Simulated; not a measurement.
This script for a formation energy from the elements of SrMg and its elements with the program, Python API holds a mistake.

`run_formation.py`:
```python
'''Heat of formation of SrMg at zero temperature, after relaxing atoms and volume at fixed cell shape.'''

from collections import Counter
import logging
import sys
import warnings

import dft as az
import numpy as np

logging.basicConfig(stream=sys.stdout, format='%(levelname)s %(message)s')
log = logging.getLogger('dft_job')
log.setLevel(logging.INFO)


def compute(name, crystal):
    calc = crystal.calculation()
    calc = calc.scf(tolerance=1e-09)
    calc = calc.basis(420)
    calc = calc.functional('PBEsol')
    calc = calc.kpoints(spacing=0.16)
    calc = calc.occupations('smearing')
    calc = calc.stress()
    calc = calc.relax(force_tolerance=0.02, max_steps=30, fix_cell=['shape'])
    return calc.run(threads=1, pin='off')


def counts(outcome):
    return Counter(site.symbol for site in outcome.lattice.sites)

def formation_energy(outcome, mu):
    n = counts(outcome)
    return (outcome.report['energy_sigma0_ev'] - sum(k * mu[element] for element, k in n.items())) / sum(n.values())


def volume_per_atom(outcome):
    return abs(np.linalg.det(outcome.lattice.cell_ang)) / len(outcome.lattice.sites)

warnings.simplefilter('ignore', az.DeckWarning)

phases = {}
srmg = (
    az.Lattice.from_parameters(4.190318, 4.190318, 4.190318, alpha=90.0, beta=90.0, gamma=90.0)
    .atom('Sr', (0.5, 0.5, 0.5))
    .atom('Mg', (0.0, 0.0, 0.0))
)
phases['SrMg'] = srmg
sr = (
    az.Lattice.fcc(6.0847)
    .space_group(225)
    .atom('Sr', (0.0, 0.0, 0.0))
    .primitive()
)
phases['Sr'] = sr
mg = (
    az.Lattice.from_parameters(3.2093, 3.2093, 5.2103, alpha=90.0, beta=90.0, gamma=120.0)
    .atom('Mg', (1 / 3, 2 / 3, 0.25))
    .atom('Mg', (2 / 3, 1 / 3, 0.75))
)
phases['Mg'] = mg

done = {name: compute(name, crystal) for name, crystal in phases.items()}

# chemical potentials of the elements at zero temperature
references = {'Sr': 'Sr', 'Mg': 'Mg'}
mu = {element: done[name].report['energy_sigma0_ev'] / len(done[name].lattice.sites) for element, name in references.items()}

target = done['SrMg']
heat = formation_energy(target, mu)
rows = [(name, len(o.lattice.sites), volume_per_atom(o), formation_energy(o, mu)) for name, o in done.items()]
log.info('| phase | atoms | V (A^3/atom) | E_form (eV/atom) |')
log.info('| --- | --- | --- | --- |')
for row in rows:
    log.info(f'| {row[0]} | {row[1]:d} | {row[2]:.3f} | {row[3]:.4f} |')
```

Running `python run_formation.py` prints:
```text
Traceback (most recent call last):
  File "run_formation.py", line 62, in <module>
    done = {name: compute(name, crystal) for name, crystal in phases.items()}
                  ~~~~~~~^^^^^^^^^^^^^^^
  File "run_formation.py", line 22, in compute
    calc = calc.occupations('smearing')
  ...
dft.errors.InputError: .occupations('smearing'): not one of fermi_dirac, gaussian, methfessel_paxton, cold, fixed, tetrahedron, tetrahedron_uncorrected, explicit  [scf.occupations.method]
```
(Library frames cut from the traceback.)

Find the fault and give the corrected script.

The fault: the smearing's name isn't one that the program knows. The correction:

```diff
--- before
+++ after
@@ -21,3 +21,3 @@
     calc = calc.kpoints(spacing=0.16)
-    calc = calc.occupations('smearing')
+    calc = calc.occupations('fermi_dirac', width=0.05)
     calc = calc.stress()
```

After the fix:

Output of `python run_formation.py`:
```text
INFO | phase | atoms | V (A^3/atom) | E_form (eV/atom) |
INFO | --- | --- | --- | --- |
INFO | SrMg | 2 | 35.219 | -0.0661 |
INFO | Sr | 1 | 51.955 | 0.0000 |
INFO | Mg | 2 | 22.498 | 0.0000 |
```

Caveats:
- The program warned that this SCF threshold is loose for forces or stresses.
- Atoms and volume are relaxed with the cell's shape held, which in cells of lower than cubic symmetry can hide stresses and shift volumes.
- The cells come from databases of deposited and of computed structures, and not all need be stable phases.
- The compound is the structure given, not necessarily its lowest; energies are at zero temperature, with no correction for gases. A semilocal functional's error on such energies is often 0.05 to 0.1 eV an atom, and 0.1 to 0.3 eV against gases such as O2 or F2.
- The script silences the warnings on its input, which a real study should read.
- Finished in 31 s on 1 thread of Arm Neoverse V1, with other jobs on the host, peak memory 0.46 GiB.
